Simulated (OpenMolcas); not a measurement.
# Pt⁶⁺ among point charges: CASSCF and CASPT2 levels and susceptibility, part 2 of 2

Aim: the splitting of the states of Pt⁶⁺ in the field of 6 point charges, its lowest levels with spin-orbit coupling and its magnetic susceptibility.

OpenMolcas 26.06; ANO-RCC-VDZP, DKH2, active space 4 electrons in 5 orbitals (5d), orbitals: per spin and parity. Surroundings: 6 point charges of -1.7 e arranged as a trigonal prism (D3h), 2.08 Å from the ion, with a polar angle of 57.0° against the regular 49.1°. Earlier steps stand in the parts before.

### 7 CASPT2: IPEA 0.25, imaginary shift 0.1 (closed shells correlated: 4f 5s 5p)

The input, a.inp:

```
>>> COPY JOB001 $Project.JobIph
&CASPT2
Multistate=5 1 2 3 4 5
NoMult
Frozen=23
IPEA=0.25
Imaginary=0.1
MaxIter=60
WThr=0.0 0.3 0.05
PrWF=0.5
NoMix
>>> COPY JOB002 $Project.JobIph
&CASPT2
Multistate=45 1 2 3 4 5 6 7 8 9 10 11 12 13 14 15 16 17 18 19 20 21 22
23 24 25 26 27 28 29 30 31 32 33 34 35 36 37 38 39 40 41 42 43 44 45
NoMult
Frozen=23
IPEA=0.25
Imaginary=0.1
MaxIter=60
WThr=0.0 0.3 0.05
PrWF=0.5
NoMix
>>> COPY JOB003 $Project.JobIph
&CASPT2
Multistate=50 1 2 3 4 5 6 7 8 9 10 11 12 13 14 15 16 17 18 19 20 21 22
23 24 25 26 27 28 29 30 31 32 33 34 35 36 37 38 39 40 41 42 43 44 45 46
47 48 49 50
NoMult
Frozen=23
IPEA=0.25
Imaginary=0.1
MaxIter=60
WThr=0.0 0.3 0.05
PrWF=0.5
NoMix
```

The program printed:

```text
Orbital specifications:
      -----------------------

      Symmetry species                           1
                                                 a
      Frozen orbitals                           23
      Inactive orbitals                         11
      Active orbitals                            5
      Secondary orbitals                        20
      Deleted orbitals                           0
      Number of basis functions                 59
Type of calculation                        SS-CASPT2
      Fock operator                              state-specific
      IPEA shift                                 0.25
      Real shift                                 0.00
      Imaginary shift                            0.10
      The input orbitals will be transformed to quasi-canonical
Reference energy:      -18403.0811649450
      E2 (Non-variational):      -0.2057467933
      Shift correction:          -0.0000598001
      E2 (Variational):          -0.2058065934
      Total energy:          -18403.2869715384
      Residual norm:              0.0000006770
      Reference weight:           0.96758
      Contributions to the CASPT2 correlation energy
      Active & Virtual Only:         -0.0206694213
      One Inactive Excited:          -0.0887545586
      Two Inactive Excited:          -0.0963228134
Reference energy:      -18403.0811649419
      E2 (Non-variational):      -0.2051027635
      Shift correction:          -0.0000589062
      E2 (Variational):          -0.2051616697
      Total energy:          -18403.2863266117
      Residual norm:              0.0000006483
      Reference weight:           0.96784
      Contributions to the CASPT2 correlation energy
      Active & Virtual Only:         -0.0204117851
      One Inactive Excited:          -0.0884005808
      Two Inactive Excited:          -0.0962903976
::    CASPT2 Root  1     Total energy: -18403.28697154
::    CASPT2 Root  2     Total energy: -18403.28632661
::    CASPT2 Root  3     Total energy: -18403.28534399
::    CASPT2 Root  4     Total energy: -18403.28534376
::    CASPT2 Root  5     Total energy: -18403.27030511
Orbital specifications:
      -----------------------

      Symmetry species                           1
                                                 a
      Frozen orbitals                           23
      Inactive orbitals                         11
      Active orbitals                            5
      Secondary orbitals                        20
      Deleted orbitals                           0
      Number of basis functions                 59
Type of calculation                        SS-CASPT2
      Fock operator                              state-specific
      IPEA shift                                 0.25
      Real shift                                 0.00
      Imaginary shift                            0.10
      The input orbitals will be transformed to quasi-canonical
Reference energy:      -18402.9939289734
      E2 (Non-variational):      -0.2073236061
      Shift correction:          -0.0000618997
      E2 (Variational):          -0.2073855059
      Total energy:          -18403.2013144792
      Residual norm:              0.0000002479
      Reference weight:           0.96733
      Contributions to the CASPT2 correlation energy
      Active & Virtual Only:         -0.0211944021
      One Inactive Excited:          -0.0898813882
      Two Inactive Excited:          -0.0962478158
Reference energy:      -18402.9893103598
      E2 (Non-variational):      -0.2082836885
      Shift correction:          -0.0000641657
      E2 (Variational):          -0.2083478542
      Total energy:          -18403.1976582140
      Residual norm:              0.0000003303
      Reference weight:           0.96677
      Contributions to the CASPT2 correlation energy
      Active & Virtual Only:         -0.0206213243
      One Inactive Excited:          -0.0926598449
      Two Inactive Excited:          -0.0950025192
::    CASPT2 Root  1     Total energy: -18403.20131448
::    CASPT2 Root  2     Total energy: -18403.19765821
::    CASPT2 Root  3     Total energy: -18403.19766034
::    CASPT2 Root  4     Total energy: -18403.19671517
::    CASPT2 Root  5     Total energy: -18403.19666422
::    CASPT2 Root  6     Total energy: -18403.19383437
::    CASPT2 Root  7     Total energy: -18403.19383456
::    CASPT2 Root  8     Total energy: -18403.19164600
::    CASPT2 Root  9     Total energy: -18403.19162391
::    CASPT2 Root 10     Total energy: -18403.18768806
::    CASPT2 Root 11     Total energy: -18403.18769521
::    CASPT2 Root 12     Total energy: -18403.18914554
::    CASPT2 Root 13     Total energy: -18403.18804364
::    CASPT2 Root 14     Total energy: -18403.18804450
::    CASPT2 Root 15     Total energy: -18403.18261914
::    CASPT2 Root 16     Total energy: -18403.18261813
::    CASPT2 Root 17     Total energy: -18403.17959319
::    CASPT2 Root 18     Total energy: -18403.17960587
::    CASPT2 Root 19     Total energy: -18403.17740666
::    CASPT2 Root 20     Total energy: -18403.17734997
::    CASPT2 Root 21     Total energy: -18403.17849881
::    CASPT2 Root 22     Total energy: -18403.17509755
::    CASPT2 Root 23     Total energy: -18403.17497579
::    CASPT2 Root 24     Total energy: -18403.17501055
::    CASPT2 Root 25     Total energy: -18403.17505014
::    CASPT2 Root 26     Total energy: -18403.16891413
::    CASPT2 Root 27     Total energy: -18403.16609058
::    CASPT2 Root 28     Total energy: -18403.16620435
::    CASPT2 Root 29     Total energy: -18403.16645226
::    CASPT2 Root 30     Total energy: -18403.16645282
Orbital specifications:
      -----------------------

      Symmetry species                           1
                                                 a
      Frozen orbitals                           23
      Inactive orbitals                         11
      Active orbitals                            5
      Secondary orbitals                        20
      Deleted orbitals                           0
      Number of basis functions                 59
Type of calculation                        SS-CASPT2
      Fock operator                              state-specific
      IPEA shift                                 0.25
      Real shift                                 0.00
      Imaginary shift                            0.10
      The input orbitals will be transformed to quasi-canonical
Reference energy:      -18402.9479924103
      E2 (Non-variational):      -0.2089104181
      Shift correction:          -0.0000603284
      E2 (Variational):          -0.2089707465
      Total energy:          -18403.1569631568
      Residual norm:              0.0000001533
      Reference weight:           0.96725
      Contributions to the CASPT2 correlation energy
      Active & Virtual Only:         -0.0203791537
      One Inactive Excited:          -0.0933459266
      Two Inactive Excited:          -0.0951853378
Reference energy:      -18402.9479924103
      E2 (Non-variational):      -0.2088520392
      Shift correction:          -0.0000602303
      E2 (Variational):          -0.2089122695
      Total energy:          -18403.1569046797
      Residual norm:              0.0000001532
      Reference weight:           0.96728
      Contributions to the CASPT2 correlation energy
      Active & Virtual Only:         -0.0203143421
      One Inactive Excited:          -0.0933520979
      Two Inactive Excited:          -0.0951855992
::    CASPT2 Root  1     Total energy: -18403.15696316
::    CASPT2 Root  2     Total energy: -18403.15690468
::    CASPT2 Root  3     Total energy: -18403.15581282
::    CASPT2 Root  4     Total energy: -18403.15157926
::    CASPT2 Root  5     Total energy: -18403.15153550
::    CASPT2 Root  6     Total energy: -18403.15172156
::    CASPT2 Root  7     Total energy: -18403.15173137
::    CASPT2 Root  8     Total energy: -18403.14773558
::    CASPT2 Root  9     Total energy: -18403.14773541
::    CASPT2 Root 10     Total energy: -18403.14637697
::    CASPT2 Root 11     Total energy: -18403.14641007
::    CASPT2 Root 12     Total energy: -18403.14428702
::    CASPT2 Root 13     Total energy: -18403.14432259
::    CASPT2 Root 14     Total energy: -18403.13820664
::    CASPT2 Root 15     Total energy: -18403.13891518
::    CASPT2 Root 16     Total energy: -18403.13891416
::    CASPT2 Root 17     Total energy: -18403.13202871
::    CASPT2 Root 18     Total energy: -18403.13181729
::    CASPT2 Root 19     Total energy: -18403.13855857
::    CASPT2 Root 20     Total energy: -18403.13846367
::    CASPT2 Root 21     Total energy: -18403.13408868
::    CASPT2 Root 22     Total energy: -18403.13402069
::    CASPT2 Root 23     Total energy: -18403.12481522
::    CASPT2 Root 24     Total energy: -18403.12111472
::    CASPT2 Root 25     Total energy: -18403.12111388
::    CASPT2 Root 26     Total energy: -18403.11000387
::    CASPT2 Root 27     Total energy: -18403.11009618
::    CASPT2 Root 28     Total energy: -18403.10490220
::    CASPT2 Root 29     Total energy: -18403.09342976
::    CASPT2 Root 30     Total energy: -18403.09055209
```

Time for this run: 21 s (1 thread of Arm Neoverse V1, shared host).

SS-CASPT2: lowest energy less the reference's lowest, -0.2055 hartree; reference weights 0.959 to 0.968.

Spin-free states, with their symmetry labels:

| state | degeneracy | E (cm-1) | free-ion L (%) |
| --- | --- | --- | --- |
| 5E | 2 | 0 | D (100) |
| 5E | 2 | 286 | D (100) |
| 5A1 | 1 | 3587 | D (100) |
| 3A2 | 1 | 18729 | H (77) |
| 3E | 2 | 19531 | H (91) |
| 3A2 | 1 | 19738 | H (58) |
| 3A1 | 1 | 19749 | H (58) |
| 3E | 2 | 20370 | H (100) |
| 3E | 2 | 20853 | H (95) |
| 3A2 | 1 | 21400 | F (42) |
| 3E | 2 | 21641 | P (70) |
| 3E | 2 | 21719 | H (90) |
| 3E | 2 | 22832 | F (77) |
| 3E | 2 | 23495 | F (80) |
| 3A2 | 1 | 23736 | P (52) |
| 3A1 | 1 | 23976 | G (55) |
| 3A2 | 1 | 23988 | G (53) |
| 3A2 | 1 | 24483 | F (55) |
| 3E | 2 | 24497 | G (85) |
| 3A1 | 1 | 24509 | F (56) |
| 3A1 | 1 | 25840 | G (94) |
| 3E | 2 | 26380 | G (74) |
| 3E | 2 | 26447 | G (90) |
| 1E | 2 | 28469 | I (72) |

With spin-orbit coupling:

```
E (cm-1)  Degeneracy  Label  2S+1                g
       0           1     A1     5                 
    7460           1     A2     5                 
    8300           2      E     5   0.00 0.00 2.69
   13860           2      E     5   0.00 0.00 3.35
   14370           2      E     5   0.00 0.00 5.20
   14470           1     A1     5                 
   18150           1     A2     5                 
   18190           1     A1     5                 
   18190           1     A2     5                 
   18400           2      E     5   0.00 0.00 2.02
   18950           2      E     5   0.00 0.00 5.01
   20200           2      E     5  0.00 0.00 10.67
   20490           1     A1     5                 
   20490           1     A2     5                 
   21180           1     A1     3                 
   21350           2      E     5   0.00 0.00 3.24
   21370           2      E     5   0.00 0.00 6.48
   28030           1     A1     3                 
   30400           2      E     3   0.00 0.00 3.70
   30550           2      E     3   0.00 0.00 2.05
   30680           2      E     3   0.00 0.00 8.08
   31050           1     A1     3                 
   31230           1     A1     3                 
   31230           1     A2     3
```

Powder χT (cm³ K/mol): 0.00 at 2 K, 0.00 at 5 K, 0.00 at 10 K, 0.00 at 20 K, 0.00 at 50 K, 0.01 at 100 K, 0.01 at 150 K, 0.02 at 200 K, 0.02 at 250 K, 0.03 at 300 K.

### 8 The methods side by side

A. CASSCF
B. SS-CASPT2, IPEA 0.25, imaginary shift 0.1 (closed shells correlated: 4f 5s 5p)

| method | ground state | first state of that spin (cm-1) | first gap with spin-orbit (cm-1) | χT at 300 K |
| --- | --- | --- | --- | --- |
| A | 5E | 5E 258.7 | 6941.8 | 0.03 |
| B | 5E | 5E 286.5 | 7464.9 | 0.03 |

### 9 Outcome

The summary covers parts 1 to 2.

| quantity | value |
| --- | --- |
| method | SS-CASPT2, IPEA 0.25, imaginary shift 0.1 (closed shells correlated: 4f 5s 5p) |
| spin-free ground state | 5E, 2-fold in its orbital part |
| first state of the same spin within the active space | 5E at 286 cm⁻¹ |
| lowest level | 1-fold A1 |
| next level | 7464.9 cm⁻¹ |
| χT at 300 K | 0.03 cm³ K/mol |
| effective moment at 300 K | 0.47 μB |

Cost by method:

| method | time of its own steps | time with the reference |
| --- | --- | --- |
| A. CASSCF | 26 s | 26 s |
| B. SS-CASPT2, IPEA 0.25, imaginary shift 0.1, +4f 5s 5p | 21 s | 47 s |

Times are of one thread on a shared host.

The spin-free ground state (5E) comes to 100 % from free-ion D terms and keeps the highest spin of the shell. χT at 300 K is 0.03, against 3.01 cm³ K/mol for the spin alone, so spin-orbit coupling lowers it. An active space of the d shell alone favours high spin; real ions in strong fields can be low spin. CASPT2 does not keep the components of a term degenerate, and the means are used. The field of point charges can differ much from that of real complexes. With metal d orbitals alone active, the gaps between spin states are rough; where two lie within a few thousand cm-1, their order is open. This is an electrostatic model: the charges have no orbitals.
